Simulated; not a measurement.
# GeRh2: a trial structure relaxed, part 2 of 4

Aim: relax GeRh2 from this start, structure reported for this formula (Pnma, No. 62), and see where it ends.

DFT PBE, scalar-relativistic, plane waves, PAW.

## (3) Coarse relaxation

Contents of input.yaml:

```yaml
crystal:
  lattice:
    - [5.44, 0.0, 0.0]
    - [0.0, 4.0, 0.0]
    - [0.0, 0.0, 7.57]
  atoms:
    - { symbol: Ge, position: [0.287, 0.75, 0.605] }
    - { symbol: Ge, position: [0.713, 0.25, 0.395] }
    - { symbol: Ge, position: [0.213, 0.25, 0.105] }
    - { symbol: Ge, position: [0.787, 0.75, 0.895] }
    - { symbol: Rh, position: [0.971, 0.75, 0.207] }
    - { symbol: Rh, position: [0.029, 0.25, 0.793] }
    - { symbol: Rh, position: [0.529, 0.25, 0.707] }
    - { symbol: Rh, position: [0.471, 0.75, 0.293] }
    - { symbol: Rh, position: [0.837, 0.75, 0.571] }
    - { symbol: Rh, position: [0.163, 0.25, 0.429] }
    - { symbol: Rh, position: [0.663, 0.25, 0.071] }
    - { symbol: Rh, position: [0.337, 0.75, 0.929] }
basis:
  ecutwfc: 420
kpoints:
  mp_grid: { grid: [4, 4, 2] }
hamiltonian:
  xc: pbe
scf:
  occupations: { method: gaussian, width: 0.1 }
  lower_state_search: "off"
output:
  forces: true
  stress: true
  eigenvalues: true
relax:
  adjacent_minimum: "off"
  f_tol: 0.04
  max_steps: 70
  cell: { stress_tol: 0.4 }
```

Run with:

```bash
> dft run input.yaml --threads 4 --pin off --max-ram 10240MiB --backend cpu --events-out ev --progress --plain --runs-dir out
```

The log of the run:

```text
Warning: RAYON_NUM_THREADS=4 ignored (pool sized by the plan → 4); use --threads N
Engine: dft, x86_64-unknown-linux-gnu
Pseudopotentials: kind: paw
Pseudopotential: Ge, paw, valence charge 14, recommended cutoff 420 eV (normal), Ge.paw
Pseudopotential: Rh, paw, valence charge 17, recommended cutoff 420 eV (normal), Rh.paw
Functional definition: PBE
  parameter kappa = 0.804
  parameter beta = 0.06672455060314922
  exchange = pbe_x(kappa = kappa, mu = beta*pi^2/3)
  correlation = pbe_c(beta = beta)
Crystal: 12 atoms, lattice volume = 164.723 Å³
Basis set: ecut = 420 eV, 3195 PW (Γ), exchange–correlation on 80×54×108 points (8 copies of the dense FFT grid, shifted against one another)
Bands: 116, of which v1, the nominal top of the filled ones, is band 96 counted from 1 (95 counted from 0)
Symmetry: 8 space group operations
Space group: Pnma (ITA 62), of the structure as read, at distance tolerance 5.5e-5 Å
k-points: 18 of 32
Non-local potential: Ge, projectors of the file, l = 0: 2, l = 1: 2, l = 2: 3, l = 3: 1
Non-local potential: Rh, projectors of the file, l = 0: 3, l = 1: 2, l = 2: 2, l = 3: 1
PAW form: soft (Blöchl's): semilocal exchange-correlation on the pseudo side does not see the compensation charge
PAW one-centre angular grid: Ge, 590 points (default); XC on 64 Gauss nodes
PAW one-centre angular grid: Rh, 590 points (default); XC on 64 Gauss nodes
Initial density: superposition of atomic densities (neutral atoms: chi_scale 0, normalization atom), corrected by the library's trained network
Initial wavefunctions: pseudopotential atomic-orbital guess
Functional: x = pbe(κ = 0.804, μ = 0.2195149727645171), c = pbe(β = 0.06672455060314922)
SCF iter   1: F=—  HF=-68408.370464 eV  |F-HF|=—  |Δ(HF+E_count)|=         —  Δρ=5.95e-3  dr2=1.70e-2  ethr=1.77e-3  ⟨swp⟩=5.0  Hψ=6657  notcnv=0  defer=87
preconditioner: auto → Kerker (q_TF=auto, 2.799 Å⁻¹)  [metal: Δε(μ)=0.009 eV  Ē_g=14.531 eV  σ=0.100 eV  W_gap=0.05  n_scr=60 (ndim 8)  ℏωp=32.7 eV  f_vac=0.000  D(μ)=11.97/eV (n_scr^D=130)]
SCF iter   2: F=—  HF=-68408.379502 eV  |F-HF|=—  |Δ(HF+E_count)|=   9.04e-3  Δρ=3.22e-3  dr2=6.04e-3  ethr=8.87e-6  ⟨swp⟩=2.0  Hψ=2997  notcnv=0  defer=92
SCF iter   3: F=—  HF=-68408.381213 eV  |F-HF|=—  |Δ(HF+E_count)|=   1.71e-3  Δρ=5.21e-4  dr2=2.09e-4  ethr=3.15e-6  ⟨swp⟩=2.0  Hψ=2639  notcnv=0  defer=92
SCF iter   4: F=—  HF=-68408.381236 eV  |F-HF|=—  |Δ(HF+E_count)|=   2.25e-5  Δρ=1.66e-4  dr2=3.29e-5  ethr=1.09e-7  ⟨swp⟩=2.2  Hψ=3019  notcnv=0  defer=92
SCF iter   5: F=—  HF=-68408.381205 eV  |F-HF|=—  |Δ(HF+E_count)|=   3.08e-5  Δρ=5.87e-5  dr2=3.61e-6  ethr=1.71e-8  ⟨swp⟩=2.0  Hψ=2943  notcnv=0  defer=92
SCF iter   6: F=—  HF=-68408.381202 eV  |F-HF|=—  |Δ(HF+E_count)|=   2.46e-6  Δρ=2.80e-5  dr2=9.62e-7  ethr=1.88e-9  ⟨swp⟩=2.8  Hψ=3055  notcnv=0  defer=92
SCF iter   7: F=-68408.381202 eV  HF=-68408.381202 eV  |F-HF|=1.57e-8  |Δ(HF+E_count)|=   4.31e-8  Δρ=5.19e-6  dr2=4.36e-8  ethr=5.21e-11  ⟨swp⟩=7.5  Hψ=8792  notcnv=0
SCF 1 converged in 7 iterations: F = -68408.381202 eV  dr2 = 4.36e-8
relax step   1: F+E_penalty+E_count = -68408.38120244 eV  Δ(F+E_penalty+E_count) = +0.000e0 eV  max|allowed force component| = 2.342e-1 eV/Å  Δτ_max = 0.0000 Å  P = +8.573 GPa  Ω = 164.723 Å³  (7 SCF iters, dr2 threshold 1.00e-7 eV, accepted)
Crystal: 12 atoms, lattice volume = 174.659 Å³
Basis set: ecut = 420 eV, 3431 PW (Γ), exchange–correlation on 80×54×108 points (8 copies of the dense FFT grid, shifted against one another)
Initial density: handed on by an earlier stage of this run
Initial wavefunctions: those handed on with the density
iter 1 solved again at ethr=5.88e-5 eV; its pass at ethr=3.10e-3 eV (dr2=1.13e-1 eV) is discarded
SCF iter   1: F=—  HF=-68408.520407 eV  |F-HF|=—  |Δ(HF+E_count)|=         —  Δρ=8.67e-3  dr2=1.16e-1  ethr=5.88e-5  ⟨swp⟩=1.8  Hψ=8344  notcnv=0
preconditioner: auto → Kerker (q_TF=auto, 2.772 Å⁻¹)  [metal: Δε(μ)=0.026 eV  Ē_g=14.096 eV  σ=0.100 eV  W_gap=0.15  n_scr=60 (ndim 8)  ℏωp=31.8 eV  f_vac=0.000  D(μ)=12.14/eV (n_scr^D=130)]
SCF iter   2: F=—  HF=-68408.503588 eV  |F-HF|=—  |Δ(HF+E_count)|=   1.68e-2  Δρ=4.38e-3  dr2=3.09e-2  ethr=5.88e-5  ⟨swp⟩=1.0  Hψ=2088  notcnv=0
SCF iter   3: F=—  HF=-68408.498373 eV  |F-HF|=—  |Δ(HF+E_count)|=   5.21e-3  Δρ=9.59e-4  dr2=1.24e-3  ethr=1.61e-5  ⟨swp⟩=2.0  Hψ=2679  notcnv=0
SCF iter   4: F=—  HF=-68408.498242 eV  |F-HF|=—  |Δ(HF+E_count)|=   1.31e-4  Δρ=2.85e-4  dr2=1.08e-4  ethr=6.45e-7  ⟨swp⟩=2.0  Hψ=2857  notcnv=0
SCF iter   5: F=—  HF=-68408.498081 eV  |F-HF|=—  |Δ(HF+E_count)|=   1.61e-4  Δρ=1.11e-4  dr2=2.42e-5  ethr=5.62e-8  ⟨swp⟩=2.6  Hψ=3045  notcnv=0
SCF iter   6: F=—  HF=-68408.498080 eV  |F-HF|=—  |Δ(HF+E_count)|=   8.31e-7  Δρ=4.74e-5  dr2=3.49e-6  ethr=1.26e-8  ⟨swp⟩=2.5  Hψ=3768  notcnv=0
SCF iter   7: F=-68408.498080 eV  HF=-68408.498080 eV  |F-HF|=3.13e-8  |Δ(HF+E_count)|=   5.62e-7  Δρ=1.44e-5  dr2=1.57e-7  ethr=6.25e-10  ⟨swp⟩=5.4  Hψ=7770  notcnv=0
SCF 2 converged in 7 iterations: F = -68408.498080 eV  dr2 = 1.57e-7
relax step   2: F+E_penalty+E_count = -68408.49807958 eV  Δ(F+E_penalty+E_count) = -1.169e-1 eV  max|allowed force component| = 9.898e-2 eV/Å  Δτ_max = 0.0367 Å  P = -3.942 GPa  Ω = 174.659 Å³  energy of the carried Pulay correction = -6.110e-3 eV  (7 SCF iters, dr2 threshold 1.20e-6 eV, accepted)
Crystal: 12 atoms, lattice volume = 171.359 Å³
Basis set: ecut = 420 eV, 3391 PW (Γ), exchange–correlation on 80×54×108 points (8 copies of the dense FFT grid, shifted against one another)
iter 1 solved again at ethr=6.78e-6 eV; its pass at ethr=3.10e-3 eV (dr2=1.30e-2 eV) is discarded
SCF iter   1: F=—  HF=-68408.552189 eV  |F-HF|=—  |Δ(HF+E_count)|=         —  Δρ=3.04e-3  dr2=1.18e-2  ethr=6.78e-6  ⟨swp⟩=2.0  Hψ=8336  notcnv=0
preconditioner: auto → Kerker (q_TF=auto, 2.781 Å⁻¹)  [metal: Δε(μ)=0.003 eV  Ē_g=14.253 eV  σ=0.100 eV  W_gap=0.02  n_scr=60 (ndim 8)  ℏωp=32.1 eV  f_vac=0.000  D(μ)=11.84/eV (n_scr^D=130)]
SCF iter   2: F=—  HF=-68408.550378 eV  |F-HF|=—  |Δ(HF+E_count)|=   1.81e-3  Δρ=1.55e-3  dr2=3.11e-3  ethr=6.16e-6  ⟨swp⟩=1.0  Hψ=2088  notcnv=0
SCF iter   3: F=—  HF=-68408.549870 eV  |F-HF|=—  |Δ(HF+E_count)|=   5.08e-4  Δρ=3.24e-4  dr2=9.74e-5  ethr=1.62e-6  ⟨swp⟩=2.0  Hψ=2712  notcnv=0
SCF iter   4: F=—  HF=-68408.549819 eV  |F-HF|=—  |Δ(HF+E_count)|=   5.07e-5  Δρ=8.91e-5  dr2=9.52e-6  ethr=5.07e-8  ⟨swp⟩=2.0  Hψ=2842  notcnv=0
SCF iter   5: F=—  HF=-68408.549807 eV  |F-HF|=—  |Δ(HF+E_count)|=   1.25e-5  Δρ=3.51e-5  dr2=2.38e-6  ethr=4.96e-9  ⟨swp⟩=2.3  Hψ=2994  notcnv=0
SCF iter   6: F=-68408.549807 eV  HF=-68408.549807 eV  |F-HF|=1.86e-7  |Δ(HF+E_count)|=   1.30e-7  Δρ=1.55e-5  dr2=3.90e-7  ethr=6.25e-10  ⟨swp⟩=5.0  Hψ=7018  notcnv=0
SCF 3 converged in 6 iterations: F = -68408.549807 eV  dr2 = 3.90e-7
relax step   3: F+E_penalty+E_count = -68408.54980671 eV  Δ(F+E_penalty+E_count) = -5.173e-2 eV  max|allowed force component| = 3.836e-2 eV/Å  Δτ_max = 0.0178 Å  P = -0.350 GPa  Ω = 171.359 Å³  energy of the carried Pulay correction = -4.121e-3 eV  (6 SCF iters, dr2 threshold 1.20e-6 eV, accepted)
[... 13 lines left out ...]
relax step   4: F+E_penalty+E_count = -68408.55159684 eV  Δ(F+E_penalty+E_count) = -1.790e-3 eV  max|allowed force component| = 1.095e-2 eV/Å  Δτ_max = 0.0093 Å  P = -0.035 GPa  Ω = 171.056 Å³  energy of the carried Pulay correction = -3.936e-3 eV  (6 SCF iters, dr2 threshold 8.77e-7 eV, accepted)
Basis set: ecut = 420 eV, 3387 PW (Γ), exchange–correlation on 80×60×108 points (8 copies of the dense FFT grid, shifted against one another)
Initial wavefunctions: pseudopotential atomic-orbital guess (no wavefunctions were taken with the density)
iter 1 solved again at ethr=1.53e-7 eV; its pass at ethr=3.10e-3 eV (dr2=2.94e-4 eV) is discarded
SCF iter   1: F=—  HF=-68408.550865 eV  |F-HF|=—  |Δ(HF+E_count)|=         —  Δρ=1.03e-3  dr2=3.95e-5  ethr=1.53e-7  ⟨swp⟩=3.0  Hψ=11560  notcnv=0
preconditioner: auto → Kerker (q_TF=auto, 2.781 Å⁻¹)  [metal: Δε(μ)=0.023 eV  Ē_g=14.256 eV  σ=0.100 eV  W_gap=0.13  n_scr=60 (ndim 8)  ℏωp=32.1 eV  f_vac=0.000  D(μ)=11.76/eV (n_scr^D=130)]
SCF iter   2: F=—  HF=-68408.554117 eV  |F-HF|=—  |Δ(HF+E_count)|=   3.25e-3  Δρ=5.23e-4  dr2=1.03e-5  ethr=2.06e-8  ⟨swp⟩=1.0  Hψ=2088  notcnv=0
SCF iter   3: F=—  HF=-68408.555269 eV  |F-HF|=—  |Δ(HF+E_count)|=   1.15e-3  Δρ=8.71e-6  dr2=3.23e-8  ethr=5.36e-9  ⟨swp⟩=1.0  Hψ=2088  notcnv=0
iter 4 did not close the SCF: its close was put off for the readings that it lacked (scf_convergence_deferred on its scf_iter line)
SCF iter   4: F=-68408.555269 eV  HF=-68408.555269 eV  |F-HF|=2.82e-9  |Δ(HF+E_count)|=   7.26e-8  Δρ=2.41e-6  dr2=5.79e-9  ethr=1.68e-11  ⟨swp⟩=2.0  Hψ=3821  notcnv=0
iter 5 did not close the SCF: its close was put off for the readings that it lacked (scf_convergence_deferred on its scf_iter line)
SCF iter   5: F=-68408.555269 eV  HF=-68408.555269 eV  |F-HF|=3.49e-10  |Δ(HF+E_count)|=  7.28e-10  Δρ=8.20e-7  dr2=8.99e-10  ethr=3.01e-12  ⟨swp⟩=2.4  Hψ=2881  notcnv=0
SCF iter   6: F=-68408.555269 eV  HF=-68408.555269 eV  |F-HF|=2.91e-11  |Δ(HF+E_count)|=  2.91e-11  Δρ=1.65e-7  dr2=6.34e-11  ethr=1.00e-12  ⟨swp⟩=2.0  Hψ=5393  notcnv=0
SCF 5 converged in 6 iterations: F = -68408.555269 eV  dr2 = 6.34e-11
relax step   5: F+E_penalty+E_count = -68408.55526929 eV  Δ(F+E_penalty+E_count) = -3.672e-3 eV  max|allowed force component| = 1.110e-2 eV/Å  Δτ_max = 0.0000 Å  P = -0.040 GPa  Ω = 171.056 Å³  stress off target by 1.35e-1 GPa  SCF on the basis re-selected at this cell (its energy is not comparable with the rows above)  (6 SCF iters)
basis re-selected at this cell: Δ(F+E_penalty+E_count) = -3.672e-3 eV, ΔP = -0.005 GPa vs the last step (what re-selecting the basis moved, of the pressure what is left beyond the Pulay correction that the steps carried, after the strain that the cell walked since its last selection, with what the two solves' SCF thresholds leave and, on support functions, any second-order correction that the steps lacked; it is no measure of the basis error at this ecutwfc). The dense FFT grid was sized anew with the basis: this SCF ran on 40×30×54 points, the steps before it on 40×27×54, so part of this shift can come from that change (see relax.cell in the input reference). This SCF's stress stands 1.35e-1 GPa from its target on what of the cell is left free (relax.cell.stress_tol is 4.00e-1 GPa) and its largest allowed force component is 1.11e-2 eV/Å (relax.f_tol is 4.00e-2 eV/Å): within both
SCF converged after 6 iterations
Free energy (F): -68408.555269 eV
Harris-Foulkes:  -68408.555269 eV  (|F-HF|=2.91e-11)
Internal energy: -68408.496468 eV  (E = F + TS)
E sigma→0 (E₀):  -68408.525869 eV
Entropy (-TS):   -0.058801 eV (-4.900 meV/atom)
Fermi energy:    19.287395 eV
--- Per-component energies (eV) ---
  E_band       = -1051.014778
  E_kinetic    = 5055.645276
  E_local      = -20783.049595  (includes V_loc(G=0)·N_el)
  E_nonlocal   = 4528.812103
  E_hartree    = 8042.885425
  E_xc         = -2082.382451
  E_vxc        = -2494.095998  (∫ρ·V_xc dr)
  E_paw        = -36789.730025  (= ΣΔE_a)
  E_vpaw       = -3444.105402  (= ΣTr[D̂ρ^β])
  E_aug_tail   = 0.008258  (compensation charges beyond the density's cutoff)
  E_ewald      = -26380.685459
  E_smearing   = -0.058801  (= −TS)
  E_closure    = -0.000000  (closes the sum)
  Σ components = -68408.555269   (vs F -68408.555269, Δ=0.00e0)
--- Forces (eV/Å), atoms counted from 1 ---
  atom   1  Ge    -0.00269159    -0.00000000     0.00708354
  atom   2  Ge     0.00269159     0.00000000    -0.00708354
  atom   3  Ge     0.00269159     0.00000000     0.00708354
  atom   4  Ge    -0.00269159    -0.00000000    -0.00708354
  atom   5  Rh     0.01110131     0.00000000    -0.00918727
  atom   6  Rh    -0.01110131    -0.00000000     0.00918727
  atom   7  Rh    -0.01110131    -0.00000000    -0.00918727
  atom   8  Rh     0.01110131     0.00000000     0.00918727
  atom   9  Rh     0.00692904    -0.00000000     0.00297191
  atom  10  Rh    -0.00692904     0.00000000    -0.00297191
  atom  11  Rh    -0.00692904     0.00000000     0.00297191
  atom  12  Rh     0.00692904    -0.00000000    -0.00297191
  max |Σ_I F_I| component: 3.47e-18 eV/Å
--- Stress (GPa, compression-positive) ---
       -0.008284       0.000000       0.000000
        0.000000       0.024107      -0.000000
        0.000000      -0.000000      -0.135204
  P = ⅓ Tr σ = -0.0398 GPa (-0.398 kbar)
--- Band table (eV; the first three rows and the last of 18) ---
  k-point 0: bands = ["-59.0136", "-59.0050", "-58.9924", "-58.9903", "-58.9366", "-58.9306", "-58.9217", "-58.9213", "-27.0760", "-27.0486", "-27.0335", "-27.0078", "-26.9991", "-26.9923", "-26.9810", "-26.9773", "-26.9628", "-26.9157", "-26.8995", "-26.8995", "-26.8728", "-26.8585", "-26.8549", "-26.8318", "-26.8178", "-26.8116", "-26.7982", "-26.7974", "-26.7865", "-26.7669", "-26.7605", "-26.7502", "-5.3061", "-5.3058", "-5.3033", "-5.3023", "-5.2978", "-5.2953", "-5.2951", "-5.2934", "-5.2899", "-5.2858", "-5.2819", "-5.2818", "-5.2686", "-5.2665", "-5.2656", "-5.2631", "-5.2609", "-5.2553", "-5.2541", "-5.2537", "7.7555", "9.5256", "9.5472", "10.3574", "13.2512", "13.6105", "13.9653", "13.9938", "14.2352", "14.6868", "14.7073", "14.8497", "14.8652", "14.9084", "15.0718", "15.1227", "15.5858", "15.7353", "15.8016", "15.8854", "16.0952", "16.2227", "16.6064", "16.6889", "17.0931", "17.1574", "17.2116", "17.2700", "17.3409", "17.6758", "17.7087", "17.7241", "17.7422", "17.8693", "17.9968", "18.1677", "18.2106", "18.2674", "18.3131", "18.4101", "18.5354", "18.7981", "18.9342", "19.2491", "19.3979", "19.4094", "19.9477", "20.2255", "20.4068", "21.7105", "22.4533", "22.9338", "23.1159", "23.4619", "23.9130", "24.0330", "24.2990", "24.9656", "25.5620", "25.7241", "25.8754", "26.9095", "27.7978", "28.2286"]
  k-point 1: bands = ["-59.0097", "-59.0097", "-58.9911", "-58.9911", "-58.9335", "-58.9335", "-58.9215", "-58.9215", "-27.0527", "-27.0527", "-27.0287", "-27.0287", "-27.0240", "-27.0240", "-26.9435", "-26.9435", "-26.9280", "-26.9280", "-26.9252", "-26.9252", "-26.8571", "-26.8571", "-26.8512", "-26.8512", "-26.8038", "-26.8038", "-26.8013", "-26.8013", "-26.7752", "-26.7752", "-26.7593", "-26.7593", "-5.3060", "-5.3060", "-5.3032", "-5.3032", "-5.2960", "-5.2960", "-5.2943", "-5.2943", "-5.2876", "-5.2876", "-5.2817", "-5.2817", "-5.2675", "-5.2675", "-5.2645", "-5.2645", "-5.2583", "-5.2583", "-5.2540", "-5.2540", "8.3393", "8.3393", "10.2067", "10.2067", "13.7576", "13.7576", "14.1751", "14.1751", "14.2423", "14.2423", "14.3107", "14.3107", "15.0504", "15.0504", "15.1681", "15.1681", "15.6072", "15.6072", "15.6799", "15.6799", "16.2800", "16.2800", "16.4387", "16.4387", "16.9424", "16.9424", "17.2741", "17.2741", "17.5088", "17.5088", "17.6090", "17.6090", "18.0001", "18.0001", "18.1962", "18.1962", "18.2700", "18.2700", "18.5580", "18.5580", "19.0121", "19.0121", "19.2647", "19.2647", "19.2991", "19.2991", "20.1490", "20.1490", "21.2192", "21.2192", "21.6851", "21.6851", "22.8990", "22.8990", "24.7434", "24.7434", "24.8642", "24.8642", "25.1182", "25.1182", "27.1164", "27.1164", "27.9384", "27.9384"]
  k-point 2: bands = ["-59.0086", "-59.0028", "-58.9930", "-58.9924", "-58.9382", "-58.9332", "-58.9216", "-58.9214", "-27.0641", "-27.0639", "-27.0344", "-27.0326", "-27.0270", "-27.0032", "-26.9936", "-26.9571", "-26.9452", "-26.9176", "-26.9099", "-26.9010", "-26.8938", "-26.8577", "-26.8266", "-26.8212", "-26.8089", "-26.7950", "-26.7906", "-26.7846", "-26.7831", "-26.7717", "-26.7672", "-26.7613", "-5.3061", "-5.3044", "-5.3026", "-5.3024", "-5.2991", "-5.2958", "-5.2917", "-5.2911", "-5.2893", "-5.2867", "-5.2856", "-5.2819", "-5.2708", "-5.2665", "-5.2663", "-5.2662", "-5.2590", "-5.2542", "-5.2531", "-5.2521", "8.2952", "9.6622", "9.7179", "10.1828", "13.6625", "13.8405", "14.0562", "14.2681", "14.3631", "14.3691", "14.4607", "14.9078", "15.1660", "15.3016", "15.3134", "15.4251", "15.6378", "15.8616", "15.8853", "15.9497", "16.0085", "16.0658", "16.1943", "16.6814", "16.8769", "16.9199", "16.9850", "17.2675", "17.3171", "17.3412", "17.3460", "17.3604", "17.6103", "17.7851", "17.8335", "17.8352", "18.0173", "18.0855", "18.2007", "18.4224", "18.4734", "18.6797", "18.7727", "19.1620", "19.2644", "19.7952", "20.0536", "20.6855", "20.9455", "21.0638", "21.2140", "21.7310", "22.3476", "22.9866", "23.2488", "23.2937", "24.2797", "25.7028", "25.8316", "26.4286", "26.7427", "27.7244", "27.8648", "28.1235"]
  k-point 17: bands = ["-58.9980", "-58.9980", "-58.9980", "-58.9980", "-58.9297", "-58.9297", "-58.9297", "-58.9297", "-27.0480", "-27.0480", "-27.0480", "-27.0480", "-26.9952", "-26.9952", "-26.9952", "-26.9952", "-26.9267", "-26.9267", "-26.9267", "-26.9267", "-26.8351", "-26.8351", "-26.8351", "-26.8351", "-26.7970", "-26.7970", "-26.7970", "-26.7970", "-26.7792", "-26.7792", "-26.7792", "-26.7792", "-5.3021", "-5.3021", "-5.3021", "-5.3021", "-5.2916", "-5.2916", "-5.2916", "-5.2916", "-5.2867", "-5.2867", "-5.2867", "-5.2867", "-5.2693", "-5.2693", "-5.2693", "-5.2693", "-5.2532", "-5.2532", "-5.2532", "-5.2532", "9.9115", "9.9115", "9.9115", "9.9115", "13.2686", "13.2686", "13.2686", "13.2686", "14.9498", "14.9498", "14.9498", "14.9498", "15.2919", "15.2919", "15.2919", "15.2919", "15.8905", "15.8905", "15.8905", "15.8905", "16.1028", "16.1028", "16.1028", "16.1028", "16.6468", "16.6468", "16.6468", "16.6468", "17.2959", "17.2959", "17.2959", "17.2959", "17.8145", "17.8145", "17.8145", "17.8145", "18.1597", "18.1597", "18.1597", "18.1597", "18.4535", "18.4535", "18.4535", "18.4535", "19.7594", "19.7594", "19.7594", "19.7594", "21.5409", "21.5409", "21.5409", "21.5409", "22.9634", "22.9634", "22.9634", "22.9634", "25.6229", "25.6229", "25.6229", "25.6229", "27.7358", "27.7358", "27.7358", "27.7358"]
--- Relaxed structure (4 steps of the walk, 4 accepted, 1 SCFs on fresh bases) ---
  F+E_penalty+E_count = -68408.55526929 eV   max|allowed force component| = 1.110e-2 eV/Å   (the final SCF, on the basis selected at the relaxed cell)
  cell:  # Å, volume = 171.0559 Å³
    - [5.5449010552603, 0.0, 0.0]
    - [0.0, 4.041009264227996, 0.0]
    - [0.0, 0.0, 7.634040050055868]
  atoms:
    - { symbol: Ge, position: [0.2863266149043542, 0.75, 0.6051869710010527] }
    - { symbol: Ge, position: [0.7136733850956458, 0.25, 0.39481302899894727] }
    - { symbol: Ge, position: [0.21367338509564582, 0.25, 0.10518697100105279] }
    - { symbol: Ge, position: [0.7863266149043542, 0.75, 0.8948130289989471] }
    - { symbol: Rh, position: [0.9682371212097745, 0.75, 0.20478709682869856] }
    - { symbol: Rh, position: [0.031762878790225296, 0.25, 0.7952129031713014] }
    - { symbol: Rh, position: [0.5317628787902253, 0.25, 0.7047870968286984] }
    - { symbol: Rh, position: [0.4682371212097747, 0.75, 0.29521290317130144] }
    - { symbol: Rh, position: [0.8386370337079929, 0.75, 0.5686256226473924] }
    - { symbol: Rh, position: [0.1613629662920068, 0.25, 0.4313743773526075] }
    - { symbol: Rh, position: [0.6613629662920067, 0.25, 0.06862562264739248] }
    - { symbol: Rh, position: [0.33863703370799314, 0.75, 0.9313743773526075] }
```

Wall time 41 s (4 threads of Intel Xeon Platinum 8488C (Sapphire Rapids), shared host); peak memory 0.91 GiB.

Relaxation path:

```
step  energy from step 1 (eV/cell)  largest force component (eV/Å)  pressure (GPa)  volume (Å³)
   1                        0.0000                          0.2342            8.57       164.72
   2                       -0.1169                          0.0990           -3.94       174.66
   3                       -0.1686                          0.0384           -0.35       171.36
   4                       -0.1704                          0.0109           -0.04       171.06
   5                       -0.1741                          0.0111           -0.04       171.06
```

Step 1 is the start. Step 5 repeats the geometry before it on a plane-wave basis chosen anew for that cell, so its energy need not be comparable with the rows above.

|  | before | after | change |
| --- | --- | --- | --- |
| a (Å) | 5.440 | 5.545 | +1.9 % |
| b (Å) | 4.000 | 4.041 | +1.0 % |
| c (Å) | 7.570 | 7.634 | +0.8 % |
| volume (Å³/atom) | 13.73 | 14.25 | +3.8 % |
| shortest distance (Å) | 2.461 | 2.498 | +1.5 % |
| space group (0.01 Å) | Pnma | Pnma | same |

The run keeps the 8 symmetry operations of the start, so it could not have lowered the symmetry.

[end of part 2 of 4]
